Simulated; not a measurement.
# SrAs2Ru2: structure and electronic properties, part 4 of 4

This session takes SrAs2Ru2 and sets out to find the equilibrium cell, compute bands, density of states and charges and compare with the cell as listed.

DFT PBE, scalar-relativistic, plane waves, PAW. The steps go on from the part before.

## Step 5: Changing settings: xc r2scan

input.yaml

```yaml
crystal:
  lattice:
    - [-2.1008799204, 2.1008799204, 5.6921444651]
    - [2.1008799204, -2.1008799204, 5.6921444651]
    - [2.1008799204, 2.1008799204, -5.6921444651]
  atoms:
    - { symbol: Sr, position: [0.0, 0.0, 0.0] }
    - { symbol: As, position: [0.6418912156, 0.6418912156, 0.0] }
    - { symbol: As, position: [0.3581087844, 0.3581087844, 0.0] }
    - { symbol: Ru, position: [0.25, 0.75, 0.5] }
    - { symbol: Ru, position: [0.75, 0.25, 0.5] }
basis:
  ecutwfc: 420
kpoints:
  mp_grid: { grid: [12, 12, 12] }
hamiltonian:
  xc: r2scan
scf:
  occupations: { method: gaussian, width: 0.1 }
output:
  forces: true
  eigenvalues: true
  stress: true
```

Command:

```sh
$ dft run input.yaml --threads 2 --pin off --max-ram 5120MiB --backend cpu --events-out ev --progress --plain --runs-dir out
```

Output, cut to the lines that bear on the results:

```text
Warning: basis.ecutwfc = 420 eV is below the records' recommended 500 eV, and the density's cutoff is lower with it unless basis.ecutrho_ratio is high enough to keep the records' density cutoff: compare with a run at a higher cutoff
Warning: RAYON_NUM_THREADS=2 ignored (pool sized by the plan → 2); use --threads N
[...]
Pseudopotentials: kind: paw
Pseudopotential: Sr, paw, valence charge 10, recommended cutoff 500 eV (meta_gga), Sr.paw
Pseudopotential: As, paw, valence charge 15, recommended cutoff 500 eV (meta_gga), As.paw
[...]
Fermi energy:    13.840820 eV
[...]
--- Forces (eV/Å), atoms counted from 1 ---
  atom   1  Sr    -0.00000000     0.00000000     0.00000000
  atom   2  As     0.00000000    -0.00000000     0.41150587
  atom   3  As     0.00000000     0.00000000    -0.41150587
  atom   4  Ru     0.00000000    -0.00000000     0.00000000
  atom   5  Ru     0.00000000    -0.00000000     0.00000000
[...]
--- Stress (GPa, compression-positive) ---
       -2.987892      -0.000000       0.000000
       -0.000000      -2.987892       0.000000
       -0.000000      -0.000000      -1.612492
  P = ⅓ Tr σ = -2.5294 GPa (-25.294 kbar)
--- Band table (eV; the first three rows and the last of 163) ---
[...]
```

Wall time 43 s (2 threads of Arm Neoverse V1, shared host); peak memory 0.88 GiB.

```csv
run,ending,energy change,pressure (GPa),gap (eV),force (eV/Å),cycles,time
step 4,converged,-,0.0,0.00,0.00,9,1.9 min
variant,converged,not comparable,-2.5,0.00,0.41,9,43 s
```

After a change of functional the difference of the totals has no physical meaning; the pressure goes from 0.0 to -2.5 GPa and the largest force goes from 0.00 to 0.41 eV/Å. The cutoff is under what these potentials recommend, as the log warns, so basis error is mixed in.

## Step 6: Back to the database's cell

input.yaml

```yaml
crystal:
  lattice:
    - [-2.0874049957, 2.0874049957, 5.7004824007]
    - [2.0874049957, -2.0874049957, 5.7004824007]
    - [2.0874049957, 2.0874049957, -5.7004824007]
  atoms:
    - { symbol: Sr, position: [0.0, 0.0, 0.0] }
    - { symbol: As, position: [0.64322202, 0.64322202, 0.0] }
    - { symbol: As, position: [0.35677798, 0.35677798, 0.0] }
    - { symbol: Ru, position: [0.25, 0.75, 0.5] }
    - { symbol: Ru, position: [0.75, 0.25, 0.5] }
basis:
  ecutwfc: 420
kpoints:
  mp_grid: { grid: [12, 12, 12] }
hamiltonian:
  xc: pbe
scf:
  occupations: { method: gaussian, width: 0.1 }
output:
  forces: true
  stress: true
  eigenvalues: true
  populations: true
```

Command:

```sh
$ dft run input.yaml --threads 2 --pin off --max-ram 5120MiB --backend cpu --events-out ev --progress --plain --runs-dir out
```

Output, cut to the lines that bear on the results:

```text
Warning: RAYON_NUM_THREADS=2 ignored (pool sized by the plan → 2); use --threads N
[...]
[... 5 set-up lines as earlier in the session ...]
[...]
Crystal: 5 atoms, lattice volume = 99.354 Å³
[...]
--- Stress (GPa, compression-positive) ---
        2.579119       0.000000       0.000000
        0.000000       2.579119       0.000000
        0.000000       0.000000       1.579041
  P = ⅓ Tr σ = 2.2458 GPa (22.458 kbar)
--- Band table (eV; the first three rows and the last of 163) ---
[...]
--- Löwdin populations: 5 sites ---
  site symbol       q [e]
     0     Sr      8.3964
     1     As     15.3560
     2     As     15.3560
     3     Ru     16.1278
     4     Ru     16.1278
  spilling = 0.008832 (of n_electrons = 72.000000)
```

Run time: 28 s. Hardware: 2 threads of Arm Neoverse V1, shared host; peak memory 0.72 GiB.

By site:

```csv
atom,Löwdin electrons
Sr1,8.40
As2,15.36
As3,15.36
Ru4,16.13
Ru5,16.13
```

The Löwdin counts miss 0.64 of the 72 electrons, which the atomic orbitals do not span, so they are no charges.

## Step 7: Changed: ecutwfc 51.4 Ry, dispersion d4, lower_state_search light

Changes to input.yaml since step 6:

```diff
@@ -12,3 +12,3 @@
 basis:
-  ecutwfc: 420
+  ecutwfc: "51.4 Ry"
 kpoints:
@@ -17,8 +17,9 @@
   xc: pbe
+  dispersion: d4
 scf:
   occupations: { method: gaussian, width: 0.1 }
+  lower_state_search: light
 output:
   forces: true
+  eigenvalues: true
   stress: true
-  eigenvalues: true
-  populations: true
```

Command:

```sh
$ dft run input.yaml --threads 2 --pin off --max-ram 5120MiB --backend cpu --events-out ev --progress --plain --runs-dir out
```

Output, cut to the lines that bear on the results:

```text
Warning: RAYON_NUM_THREADS=2 ignored (pool sized by the plan → 2); use --threads N
[...]
[... 5 set-up lines as earlier in the session ...]
[...]
Crystal: 5 atoms, lattice volume = 99.354 Å³
[...]
  atom   2  As     0.00000000    -0.00000000    -0.36192377
  atom   3  As     0.00000000     0.00000000     0.36192377
  atom   4  Ru     0.00000000     0.00000000     0.00000000
  atom   5  Ru    -0.00000000     0.00000000     0.00000000
[...]
--- Stress (GPa, compression-positive) ---
       -0.439763       0.000000       0.000000
        0.000000      -0.439763       0.000000
        0.000000      -0.000000      -1.174993
  P = ⅓ Tr σ = -0.6848 GPa (-6.848 kbar)
--- Band table (eV; the first three rows and the last of 163) ---
[...]
```

Run time: 42 s. Hardware: 2 threads of Arm Neoverse V1, shared host; peak memory 1.2 GiB.

```csv
run,ending,energy change,pressure (GPa),gap (eV),force (eV/Å),cycles,time
step 6,converged,0,2.2,0.00,0.37,9,28 s
variant,converged,-380.0 meV/atom (offset of the dispersion model),-0.7,0.00,0.36,9,42 s
```

Changing the cutoff, dispersion term and search for lower states moves the energy by -380.0 meV/atom, and the pressure goes from 2.2 to -0.7 GPa. Cost: 42 s against 28 s.

## Step 8: Atoms relaxed in the listed cell

Changes to input.yaml since step 6:

```diff
@@ -23,2 +23,5 @@
   eigenvalues: true
-  populations: true
+relax:
+  adjacent_minimum: "off"
+  f_tol: 0.01
+  max_steps: 40
```

Command:

```sh
$ dft run input.yaml --threads 2 --pin off --max-ram 5120MiB --backend cpu --events-out ev --progress --plain --runs-dir out
```

Output, cut to the lines that bear on the results:

```text
Warning: output.stress: scf.convergence.dr2_threshold = 1e-7 eV (the SCF's general default) is looser than the 5e-10 eV advised for a printed stress (1e-10 eV for each atom of the cell: 5). What an SCF threshold leaves in a stress goes as its square root, and in the free energy as the [...]
Warning: RAYON_NUM_THREADS=2 ignored (pool sized by the plan → 2); use --threads N
[...]
[... 3 set-up lines as earlier in the session ...]
[...]
  P = ⅓ Tr σ = 1.2559 GPa (12.559 kbar)
--- Band table (eV; the first three rows and the last of 163) ---
[...]
--- Relaxed structure (4 steps of the walk, 4 accepted, 0 SCFs on fresh bases) ---
  F+E_penalty+E_count = -25017.15806335 eV   max|allowed force component| = 2.349e-4 eV/Å
  atoms:
    - { symbol: Sr, position: [-2.8909611263348508e-19, -2.890961126334851e-19, -2.427344410989707e-35] }
    - { symbol: As, position: [0.6410884502122739, 0.6410884502122739, 7.442414563762055e-36] }
    - { symbol: As, position: [0.3589115497877259, 0.3589115497877259, 6.180988366514249e-36] }
    - { symbol: Ru, position: [0.24999999999999997, 0.75, 0.5] }
    - { symbol: Ru, position: [0.75, 0.24999999999999997, 0.5] }
```

Wall time 79 s (2 threads of Arm Neoverse V1, shared host); peak memory 0.75 GiB.

The steps of the relaxation:

```csv
step,energy from step 1 (eV/cell),largest force component (eV/Å)
1,0.0000,0.3667
2,-0.0083,0.0934
3,-0.0089,0.0002
4,-0.0089,0.0002
```

Step 1 is the start.

## Step 9: Changing settings: xc_grid 3, pseudopotentials.kind nc, occupations.method methfessel_paxton, occupations.width 0.005, ecutwfc left out

input.yaml

```yaml
crystal:
  lattice:
    - [-2.0874049957, 2.0874049957, 5.7004824007]
    - [2.0874049957, -2.0874049957, 5.7004824007]
    - [2.0874049957, 2.0874049957, -5.7004824007]
  atoms:
    - { symbol: Sr, position: [0.0, 0.0, 0.0] }
    - { symbol: As, position: [0.6410884502, 0.6410884502, 0.0] }
    - { symbol: As, position: [0.3589115498, 0.3589115498, 0.0] }
    - { symbol: Ru, position: [0.25, 0.75, 0.5] }
    - { symbol: Ru, position: [0.75, 0.25, 0.5] }
basis:
  xc_grid: 3
kpoints:
  mp_grid: { grid: [12, 12, 12] }
hamiltonian:
  xc: pbe
  pseudopotentials: { kind: nc }
scf:
  occupations: { method: methfessel_paxton, width: 0.005 }
output:
  forces: true
  eigenvalues: true
  stress: true
```

Command:

```sh
$ dft run input.yaml --threads 2 --pin off --max-ram 5120MiB --backend cpu --events-out ev --progress --plain --runs-dir out
```

Output, cut to the lines that bear on the results:

```text
Warning: RAYON_NUM_THREADS=2 ignored (pool sized by the plan → 2); use --threads N
[...]
Pseudopotentials: kind: nc
Pseudopotential: Sr, nc, valence charge 10, recommended cutoff 925.187132 eV (normal), Sr.nc.paw (PseudoDojo's, or run here from an input of PseudoDojo's: the run reads no file of this project's for it)
Pseudopotential: As, nc, valence charge 15, recommended cutoff 1142.878222 eV (normal), As.nc.paw
[...]
  atom   2  As    -0.00000000     0.00000000    -0.00919242
  atom   3  As    -0.00000000     0.00000000     0.00919242
  atom   4  Ru    -0.00000000     0.00000000     0.00000000
  atom   5  Ru    -0.00000000     0.00000000     0.00000000
[...]
--- Stress (GPa, compression-positive) ---
        1.593296      -0.000000       0.000000
       -0.000000       1.593296       0.000000
       -0.000000      -0.000000       0.637249
  P = ⅓ Tr σ = 1.2746 GPa (12.746 kbar)
--- Band table (eV; the first three rows and the last of 163) ---
[...]
```

Wall time 91 s (2 threads of Arm Neoverse V1, shared host); peak memory 1.8 GiB.

```csv
run,ending,energy change,pressure (GPa),gap (eV),force (eV/Å),cycles,time
step 8,converged,-,1.3,0.00,0.00,-,79 s
variant,converged,not comparable,1.3,0.00,0.01,10,91 s
```

A change of potentials puts the total energy on another scale; pressure, gap, moments and forces, where computed, barely move.

## Step 10: Summary of results

This closing draws on all 4 parts. Changes of volume or cell count from the first structure of part 1.

| quantity | value |
| --- | --- |
| relaxed cell (conventional) | a = 4.202 Å, b = 4.202 Å, c = 11.384 Å, α = 90.00°, β = 90.00°, γ = 90.00° |
| space group (0.01 Å) | I4/mmm (No. 139) |
| volume | 20.10 Å³/atom |
| formation energy (elements from runs with the same settings, not shown) | -0.66 eV/atom |
| gap | none (metal) |
| states at the Fermi level | 1.72 per eV per cell |
| Bader charges | Sr +1.40, As -0.44, Ru -0.26 e |
| listed cell | 2.9 meV/atom above the relaxed cell, 2.2 GPa, gap none (metal) |
| listed cell, atoms relaxed | 1.2 meV/atom above the relaxed cell, 1.3 GPa, gap none (metal) |
| step 5, run with xc r2scan (against step 4) | converged; the pressure goes from 0.0 to -2.5 GPa; the largest force goes from 0.00 to 0.41 eV/Å |
| step 7, run with ecutwfc 51.4 Ry, dispersion d4, lower_state_search light (against step 6) | -380.0 meV/atom; the pressure goes from 2.2 to -0.7 GPa |
| step 9, run with xc_grid 3, pseudopotentials.kind nc, occupations.method methfessel_paxton, occupations.width 0.005, ecutwfc left out (against step 8) | converged |

What this shows: Relaxation raised the volume by 1.1 %. Against the measured lattice constant a of SrAs2Ru2, 4.1713 Å (powder; “Magnetic, Thermal, and Transport Properties of Layered Arsenides BaRu2As2 and SrRu2As2”, 2009, arxiv:0901.4582), the calculated 4.202 Å is off by +0.7 %. Measured lattice constant c of SrAs2Ru2: 11.1845 Å (powder; “Magnetic, Thermal, and Transport Properties of Layered Arsenides BaRu2As2 and SrRu2As2”, 2009, arxiv:0901.4582). This calculation gives 11.384 Å (+1.8 %). That is the cell relaxed with PBE, without thermal expansion or zero-point motion. Bands cross the Fermi level: a metal at this level of theory. Of the projected weight within 0.25 eV of the Fermi level, the largest part is Ru 4d (61 %) and As 4p (30 %). Bader charges reach 1.4 e, so charge transfer in this metal is strong. 
